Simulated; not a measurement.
# In (100): surface energy and levels, part 3 of 4

The task, for In: find the bulk's equilibrium cell, then cut the (100) surface, relax it and get its surface energy and levels.

DFT r2SCAN, scalar-relativistic, plane waves, PAW.

**4. Bulk reference on the slab's mesh**

input.yaml reads:

```yaml
crystal:
  lattice:
    - [3.2203056449, 0.0, 0.0]
    - [0.0, 5.0534268411, 0.0]
    - [1.6101528225, 2.5267134206, 1.6101528225]
  atoms:
    - { symbol: In, position: [0.0, 0.0, 0.0] }
basis:
  ecutwfc: 500
kpoints:
  mp_grid: { grid: [11, 7, 21] }
hamiltonian:
  xc: r2scan
scf:
  occupations: { method: gaussian, width: 0.1 }
output:
  forces: true
  stress: true
  eigenvalues: true
```

Command:

```console
$ dft run input.yaml --threads 2 --pin off --max-ram 5120MiB --backend cpu --events-out ev --progress --plain --runs-dir out
```

Output (excerpt; [...] marks lines left out):

```text
Warning: crystal.symmetry: narrowed to the stabiliser of the k-point mesh — unitary ops 16 → 4; excluded 12 operations that carry a point of the 11×7×21 mesh (shift [0, 0, 0]) off the mesh (the run samples exactly the mesh kpoints.mp_grid names, as under crystal.symmetry.detect: false, [...]
Warning: RAYON_NUM_THREADS=2 ignored (pool sized by the plan → 2); use --threads N
[...]
Pseudopotentials: kind: paw
Pseudopotential: In, paw, valence charge 13, recommended cutoff 500 eV (meta_gga), In.paw
Functional definition: r2SCAN
[...]
Crystal: 1 atoms, lattice volume = 26.203 Å³
[...]
SCF converged after 6 iterations
Free energy (F): -5611.820786 eV
[...]
E sigma→0 (E₀):  -5611.819947 eV
Entropy (-TS):   -0.001678 eV (-1.678 meV/atom)
Fermi energy:    10.215927 eV
[...]
--- Forces (eV/Å), atoms counted from 1 ---
  atom   1  In     0.00000000     0.00000000     0.00000000
[...]
--- Stress (GPa, compression-positive) ---
        0.597451      -0.000000      -0.020509
       -0.000000       0.516881      -0.000000
       -0.020509      -0.000000      -0.663996
  P = ⅓ Tr σ = 0.1501 GPa (1.501 kbar)
--- Band table (eV; the first three rows and the last of 464) ---
  k-point 0: bands = ["-5.1947", "-5.0322", "-5.0316", "-4.9945", "-4.8366", "0.1677", "21.3216", "21.3236", "21.5949", "22.3839", "24.6642"]
[...]
```

Wall time 13 s (2 threads of AMD EPYC 7R43 (Zen 3), shared host); peak memory 0.59 GiB.

Bulk reference and slab share their plane, in-plane mesh and smearing. Its energy with the smearing taken to zero: -5611.8199 eV/atom.

**5. The (100) slab**

Planes are indexed in the bulk's conventional cell (I4/mmm (No. 139)), a = 3.220 Å, b = 3.220 Å, c = 5.053 Å, α = 90.00°, β = 90.00°, γ = 90.00°.

The slab is a (100) slab, 11.3 Å thick as cut, with 15 Å of vacuum; its outer planes are In (top) and In (bottom).

The slab as cut. Layers, bottom to top:

| plane | atoms per cell | height over the lowest (Å) |
| --- | --- | --- |
| 1 | In | 0.00 |
| 2 | In | 1.61 |
| 3 | In | 3.22 |
| 4 | In | 4.83 |
| 5 | In | 6.44 |
| 6 | In | 8.05 |
| 7 | In | 9.66 |
| 8 | In | 11.27 |

**6. Single point on the unrelaxed (100) slab**

The cell repeats along c, and a dipole correction in the vacuum removes the field between the copies.

input.yaml reads:

```yaml
crystal:
  lattice:
    - [3.2203056449, 0.0, 0.0]
    - [0.0, 5.0534268411, 0.0]
    - [0.0, 0.0, 26.2710697573]
  atoms:
    - { symbol: In, position: [0.5, 0.5, 0.2854851389] }
    - { symbol: In, position: [0.0, 0.0, 0.3467750992] }
    - { symbol: In, position: [0.5, 0.5, 0.4080650595] }
    - { symbol: In, position: [0.0, 0.0, 0.4693550198] }
    - { symbol: In, position: [0.5, 0.5, 0.5306449802] }
    - { symbol: In, position: [0.0, 0.0, 0.5919349405] }
    - { symbol: In, position: [0.5, 0.5, 0.6532249008] }
    - { symbol: In, position: [0.0, 0.0, 0.7145148611] }
basis:
  ecutwfc: 500
kpoints:
  mp_grid: { grid: [11, 7, 1] }
hamiltonian:
  xc: r2scan
scf:
  occupations: { method: gaussian, width: 0.1 }
output:
  forces: true
  stress: true
  eigenvalues: true
  write_density: true
  write_potential: true
  elf: true
  volumetric_format: npy
efield:
  axis: 3
  dipole_correction: true
```

Command:

```console
$ dft run input.yaml --threads 2 --pin off --max-ram 5120MiB --backend cpu --events-out ev --progress --plain --runs-dir out
```

Output:

```text
Warning: RAYON_NUM_THREADS=2 ignored (pool sized by the plan → 2); use --threads N
[... 9 set-up lines as earlier in the session ...]
Crystal: 8 atoms, lattice volume = 427.524 Å³
Basis set: ecut = 500 eV, 10803 PW (Γ), exchange–correlation on 96×160×768 points (64 copies of the dense FFT grid, shifted against one another)
Bands: 63, of which v1, the nominal top of the filled ones, is band 52 counted from 1 (51 counted from 0)
Symmetry: 4 space group operations
k-points: 24 of 77
[... 7 set-up lines as earlier in the session ...]
SCF iter   1: F=—  HF=-44893.659393 eV  |F-HF|=—  |Δ(HF+E_count)|=         —  Δρ=5.69e-3  dr2=1.85e-1  dr2_τ=9.82e-3  ethr=1.77e-3  p=0.000 e·Å  D=2.06e-13 V/Å  ΔV_dip=-0.00 eV  dr2_dipole=2.72e-10  V_vac-E_F(+/−)=3.81/3.81 eV  ⟨swp⟩=6.8  Hψ=6381  notcnv=0  defer=4
efield: sawtooth ramp at fractional position 0.9500 (placed from the atoms, in the widest stretch of the axis that holds none; the zero of the levels goes with the place), width 0.1000; the density the first Hamiltonian is built on has a dipole p = 0.000 e·Å; the dipole correction subtracts the counter field D = 2.06e-13 V/Å, which shifts the + side's vacuum level by -0.00 eV against the − side's; the planar-averaged density in the ramp window peaks in size at 1.9e-5 e/Å³
preconditioner: auto → LDOS  [metal: Δε(μ)=0.010 eV  Ē_g=15.215 eV  σ=0.100 eV  W_gap=0.05  n_scr=62 (ndim 8)  ℏωp=18.3 eV  f_vac=0.457  D(μ)=5.18/eV (n_scr^D=26)  β→1.0]
SCF iter   2: F=—  HF=-44893.695273 eV  |F-HF|=—  |Δ(HF+E_count)|=   3.59e-2  Δρ=3.43e-3  dr2=4.77e-2  dr2_τ=4.78e-4  ethr=1.78e-4  p=0.000 e·Å  D=2.27e-6 V/Å  ΔV_dip=-0.00 eV  dr2_dipole=7.55e-11  V_vac-E_F(+/−)=3.90/3.90 eV  ⟨swp⟩=2.0  Hψ=3174  notcnv=0  defer=91
SCF iter   3: F=—  HF=-44893.677417 eV  |F-HF|=—  |Δ(HF+E_count)|=   1.79e-2  Δρ=7.62e-4  dr2=6.14e-3  dr2_τ=3.65e-5  ethr=4.58e-5  p=0.000 e·Å  D=4.49e-8 V/Å  ΔV_dip=-0.00 eV  dr2_dipole=1.97e-10  V_vac-E_F(+/−)=3.94/3.94 eV  ⟨swp⟩=2.0  Hψ=2738  notcnv=0  defer=91
SCF iter   4: F=—  HF=-44893.677630 eV  |F-HF|=—  |Δ(HF+E_count)|=   2.13e-4  Δρ=1.47e-4  dr2=4.98e-4  dr2_τ=2.27e-6  ethr=5.91e-6  p=-0.000 e·Å  D=-4.13e-7 V/Å  ΔV_dip=0.00 eV  dr2_dipole=2.88e-13  V_vac-E_F(+/−)=3.96/3.96 eV  ⟨swp⟩=2.6  Hψ=2305  notcnv=0  defer=91
SCF iter   5: F=—  HF=-44893.677717 eV  |F-HF|=—  |Δ(HF+E_count)|=   8.62e-5  Δρ=6.49e-5  dr2=3.15e-5  dr2_τ=2.14e-6  ethr=4.79e-7  p=0.000 e·Å  D=4.05e-9 V/Å  ΔV_dip=-0.00 eV  dr2_dipole=1.27e-11  V_vac-E_F(+/−)=3.97/3.97 eV  ⟨swp⟩=2.1  Hψ=2085  notcnv=0  defer=91
SCF iter   6: F=—  HF=-44893.677769 eV  |F-HF|=—  |Δ(HF+E_count)|=   5.19e-5  Δρ=1.41e-5  dr2=1.08e-6  dr2_τ=3.35e-8  ethr=3.02e-8  p=-0.000 e·Å  D=-4.79e-8 V/Å  ΔV_dip=0.00 eV  dr2_dipole=6.82e-12  V_vac-E_F(+/−)=3.98/3.98 eV  ⟨swp⟩=2.0  Hψ=2699  notcnv=0  defer=91
SCF iter   7: F=—  HF=-44893.677771 eV  |F-HF|=—  |Δ(HF+E_count)|=   2.14e-6  Δρ=4.70e-6  dr2=1.79e-7  dr2_τ=6.66e-9  ethr=9.62e-11  p=-0.000 e·Å  D=-3.59e-8 V/Å  ΔV_dip=0.00 eV  dr2_dipole=2.55e-13  V_vac-E_F(+/−)=3.98/3.98 eV  ⟨swp⟩=19.4  Hψ=14081  notcnv=0
SCF iter   8: F=-44893.677771 eV  HF=-44893.677771 eV  |F-HF|=1.08e-9  |Δ(HF+E_count)|=   9.39e-8  Δρ=2.00e-6  dr2=2.36e-8  dr2_τ=1.94e-9  ethr=9.62e-11  p=-0.000 e·Å  D=-9.13e-9 V/Å  ΔV_dip=0.00 eV  dr2_dipole=2.36e-14  V_vac-E_F(+/−)=3.98/3.98 eV  ⟨swp⟩=12.4  Hψ=11407  notcnv=0
SCF 1 converged in 8 iterations: F = -44893.677771 eV  dr2 = 2.36e-8
WARN: The output density's exchange-correlation potential varies sharply where the density is thin. Do not read a vacuum level from v_tot or v_xc, or from such a field of the output density. On a cell that repeats whose density bears no net charge and no dipole along the vacuum's axis use v_es (v_loc + v_h of the components); under efield.dipole_correction with no amplitude use v_es + v_field, which holds any external_charges[].barrier, or the levels of the report's work_function block, which leave it out; under a non-zero efield.amplitude the vacuum is tilted and has no level; on a cell that repeats and bears such a dipole with no correction it is tilted too, and efield.dipole_correction with no amplitude gives each side of its ramp a level where efield: is served; in a cell that repeats whose density bears a net charge (total_charge, or a fill off its count) it is curved and has none; of a slab under crystal.periodic whose density bears no net charge use v_es, which has a level on each side, short of where the two are joined; of another it falls or rises all the way out and has none; of a slab beside external_charges read slab_vacuum_level instead, which it has where they leave it neutral. The grid or the basis barely resolves most such structure, and the values can differ between equally converged runs; as a rule a tighter scf.convergence.dr2_threshold does not remove it. Where the density itself ripples (under the LDA too) a higher basis.ecutwfc lessens it. The files hold the spikes' plane waves up to the density's cutoff. Files: v_tot_of_output_density and the like, and their columns of v_z.tsv (output.write_potential); v_xc_of_output_density and the like, and their columns of v_comp_z.tsv (output.write_potential_components). Measured: with its Gaussian average of σ = 0.25 Å subtracted twice, the exchange-correlation potential is over 0.1 eV at 4996 of the grid points where the equally averaged density (valence and model cores) is under 1e-3 e/Å³, and 1.43 eV at the most among them, at an averaged density of 3.7e-8 e/Å³. The input density's (outcome.potential() and, of a run that writes arrays, v_tot and v_xc) is over 0.1 eV, so measured, at 816 points of its own thin density, 0.504 eV at the most. See output.write_potential in the manual, Limitations
SCF converged after 8 iterations
Free energy (F): -44893.677771 eV
Harris-Foulkes:  -44893.677771 eV  (|F-HF|=1.08e-9)
Internal energy: -44893.653511 eV  (E = F + TS)
E sigma→0 (E₀):  -44893.665641 eV
Entropy (-TS):   -0.024260 eV (-3.032 meV/atom)
Fermi energy:    2.959755 eV
Dipole field:    D = 0.000000 V/Å  (p = 0.000000 e·Å, saw-weighted, corrected)
Work function:   Φ+ = 3.9759 eV   Φ− = 3.9759 eV
Levels:          The Fermi level and band energies are counted from a zero that moves with the ramp; work functions are not
--- Per-component energies (eV) ---
  E_band       = -991.650508
  E_kinetic    = 1925.757864
  E_local      = -77604.621692  (includes V_loc(G=0)·N_el)
  E_nonlocal   = 2932.110962
  E_hartree    = 37507.497192
  E_xc         = -1609.436838
  E_vxc        = -857.932354  (∫ρ·V_xc dr)
  E_paw        = -33450.932659  (= ΣΔE_a)
  E_vpaw       = -2463.633668  (= ΣTr[D̂ρ^β])
  E_aug_tail   = 0.000061  (compensation charges beyond the density's cutoff)
  E_vtau       = 61.699113  (kinetic-family band-sum trace: ∫τ·v_τ [+ j·A + Jᵃ·Aᵃ] dr)
  E_efield     = 0.000000  (sawtooth field / dipole correction)
  E_vefield    = 0.000000  (∫n·V_field dr)
  E_ewald      = 25398.247232
  E_core_change = 7.724367  (= ΣΔE_core)
  E_smearing   = -0.024260  (= −TS)
  E_closure    = 0.000000  (closes the sum)
  Σ components = -44893.677771   (vs F -44893.677771, Δ=0.00e0)
--- Forces (eV/Å), atoms counted from 1 ---
  atom   1  In     0.00000000     0.00000000     0.15680757
  atom   2  In    -0.00000000     0.00000000    -0.14021022
  atom   3  In     0.00000000     0.00000000     0.07648139
  atom   4  In     0.00000000     0.00000000     0.00937913
  atom   5  In    -0.00000000     0.00000000    -0.00937918
  atom   6  In    -0.00000000     0.00000000    -0.07648138
  atom   7  In     0.00000000     0.00000000     0.14021021
  atom   8  In    -0.00000000     0.00000000    -0.15680744
  max |Σ_I F_I| component: 8.70e-8 eV/Å
--- Stress (GPa, compression-positive) ---
       -0.992392       0.000000      -0.000000
        0.000000      -0.648891       0.000000
       -0.000000       0.000000      -0.383448
  P = ⅓ Tr σ = -0.6749 GPa (-6.749 kbar)
--- Band table (eV; the first three rows and the last of 24) ---
  k-point 0: bands = ["-12.4968", "-12.4393", "-12.3847", "-12.3552", "-12.3489", "-12.3336", "-12.3086", "-12.2946", "-12.2836", "-12.2672", "-12.2468", "-12.2463", "-12.2255", "-12.2047", "-12.1911", "-12.1863", "-12.1682", "-12.1529", "-12.1450", "-12.1042", "-12.0993", "-12.0927", "-12.0856", "-12.0814", "-12.0775", "-12.0711", "-12.0599", "-12.0423", "-12.0266", "-12.0100", "-12.0062", "-11.9978", "-11.9969", "-11.9959", "-11.9725", "-11.9485", "-11.9237", "-11.9134", "-11.9123", "-11.8940", "-6.7772", "-6.1175", "-5.0173", "-3.5833", "-1.9690", "-0.4535", "-0.1111", "0.1746", "0.2241", "0.9589", "2.1487", "2.4858", "2.6013", "3.6991", "3.9031", "4.3295", "5.5121", "5.7274", "6.3108", "7.0324", "7.4699", "7.5166", "7.7247"]
  k-point 1: bands = ["-12.4891", "-12.4331", "-12.3800", "-12.3480", "-12.3443", "-12.3399", "-12.3097", "-12.3023", "-12.2867", "-12.2690", "-12.2582", "-12.2542", "-12.2241", "-12.2221", "-12.1943", "-12.1745", "-12.1604", "-12.1570", "-12.1513", "-12.1301", "-12.1249", "-12.1097", "-12.0842", "-12.0743", "-12.0729", "-12.0483", "-12.0440", "-12.0299", "-12.0259", "-12.0047", "-12.0019", "-11.9858", "-11.9814", "-11.9775", "-11.9773", "-11.9376", "-11.9365", "-11.9265", "-11.9092", "-11.9058", "-6.6397", "-5.9798", "-4.8819", "-3.4596", "-1.9105", "-1.7622", "-1.1112", "-0.6954", "1.0771", "1.7538", "2.0793", "2.1926", "3.4681", "3.4792", "4.4077", "4.8131", "5.3522", "6.2920", "6.4669", "7.2199", "7.3302", "7.4273", "8.5163"]
  k-point 2: bands = ["-12.4678", "-12.4171", "-12.3686", "-12.3624", "-12.3411", "-12.3217", "-12.3167", "-12.3104", "-12.3011", "-12.2850", "-12.2734", "-12.2582", "-12.2550", "-12.2268", "-12.1930", "-12.1905", "-12.1537", "-12.1509", "-12.1428", "-12.1368", "-12.1360", "-12.1266", "-12.1031", "-12.0758", "-12.0624", "-12.0529", "-12.0196", "-12.0183", "-12.0072", "-11.9982", "-11.9873", "-11.9761", "-11.9664", "-11.9659", "-11.9462", "-11.9413", "-11.9411", "-11.9410", "-11.9230", "-11.9148", "-6.2255", "-5.5664", "-4.4811", "-3.3306", "-3.0600", "-2.6665", "-1.6427", "-1.6333", "0.6392", "0.7942", "2.4863", "2.6227", "4.1841", "4.4067", "5.0505", "5.5455", "6.2823", "6.8568", "6.8646", "7.6057", "7.8217", "8.0523", "8.4193"]
  k-point 23: bands = ["-12.3138", "-12.3101", "-12.3021", "-12.2985", "-12.2892", "-12.2849", "-12.2761", "-12.2706", "-12.2620", "-12.2583", "-12.2472", "-12.2459", "-12.2385", "-12.2289", "-12.2112", "-12.2046", "-12.1856", "-12.1827", "-12.1693", "-12.1684", "-12.1553", "-12.1521", "-12.1211", "-12.1117", "-12.0702", "-12.0571", "-12.0345", "-12.0319", "-12.0096", "-12.0080", "-11.9675", "-11.9614", "-11.9118", "-11.9111", "-11.8979", "-11.8945", "-11.8829", "-11.8823", "-11.8300", "-11.8300", "-2.0548", "-1.4626", "-1.2364", "-0.7597", "-0.3511", "-0.1457", "0.1738", "0.5124", "0.6564", "0.9428", "1.2713", "1.2786", "1.5724", "2.2122", "2.7143", "3.0643", "3.5908", "3.8058", "5.3775", "5.4541", "5.7556", "6.1379", "7.0791"]
```

Wall time 1.8 min (2 threads of AMD EPYC 7R43 (Zen 3), shared host); peak memory 1.6 GiB.

Read from this run: work function 3.98 eV.

Density in a lattice plane of the grid's cell (edges 3.22 and 26.27 Å, at 0.000 of the third edge), which holds In.

Ten even steps from '0' (0.00 e/Å³) to '9' (12.36 e/Å³):
```
000000
000000
000000
000000
000000
520002
000000
820002
000000
000000
310001
000000
930003
000000
000000
000000
000000
000000
000000
000000
```
Columns run along the first of these edges and rows up along the second, over one cell in 6 and 20 even steps from the bottom left corner. Atoms in the plane (fractional): In at (0.00, 0.35), In at (0.00, 0.47), In at (0.00, 0.59), In at (0.00, 0.71).

ELF in the same plane.

Values, 12 rows by 6 columns:
```
0.00 0.00 0.00 0.00 0.00 0.00
0.06 0.04 0.02 0.01 0.02 0.04
0.32 0.29 0.40 0.40 0.40 0.29
0.21 0.22 0.17 0.10 0.17 0.22
0.00 0.13 0.25 0.32 0.25 0.13
0.27 0.27 0.26 0.25 0.26 0.27
0.34 0.34 0.21 0.10 0.21 0.34
0.01 0.18 0.25 0.34 0.25 0.18
0.04 0.04 0.03 0.02 0.03 0.04
0.00 0.00 0.00 0.00 0.00 0.00
0.00 0.00 0.00 0.00 0.00 0.00
0.00 0.00 0.00 0.00 0.00 0.00
```
Columns run along the first of these edges and rows up along the second, over one cell in 6 and 12 even steps from the bottom left corner. Atoms in the plane (fractional): In at (0.00, 0.35), In at (0.00, 0.47), In at (0.00, 0.59), In at (0.00, 0.71).

Both are smooth fields of the valence electrons: close to the nuclei they are not physical.

The highest ELF values outside the cores: 0.58 outside the outer layer, 1.9 Å from In.

(Continued in part 4 of 4.)
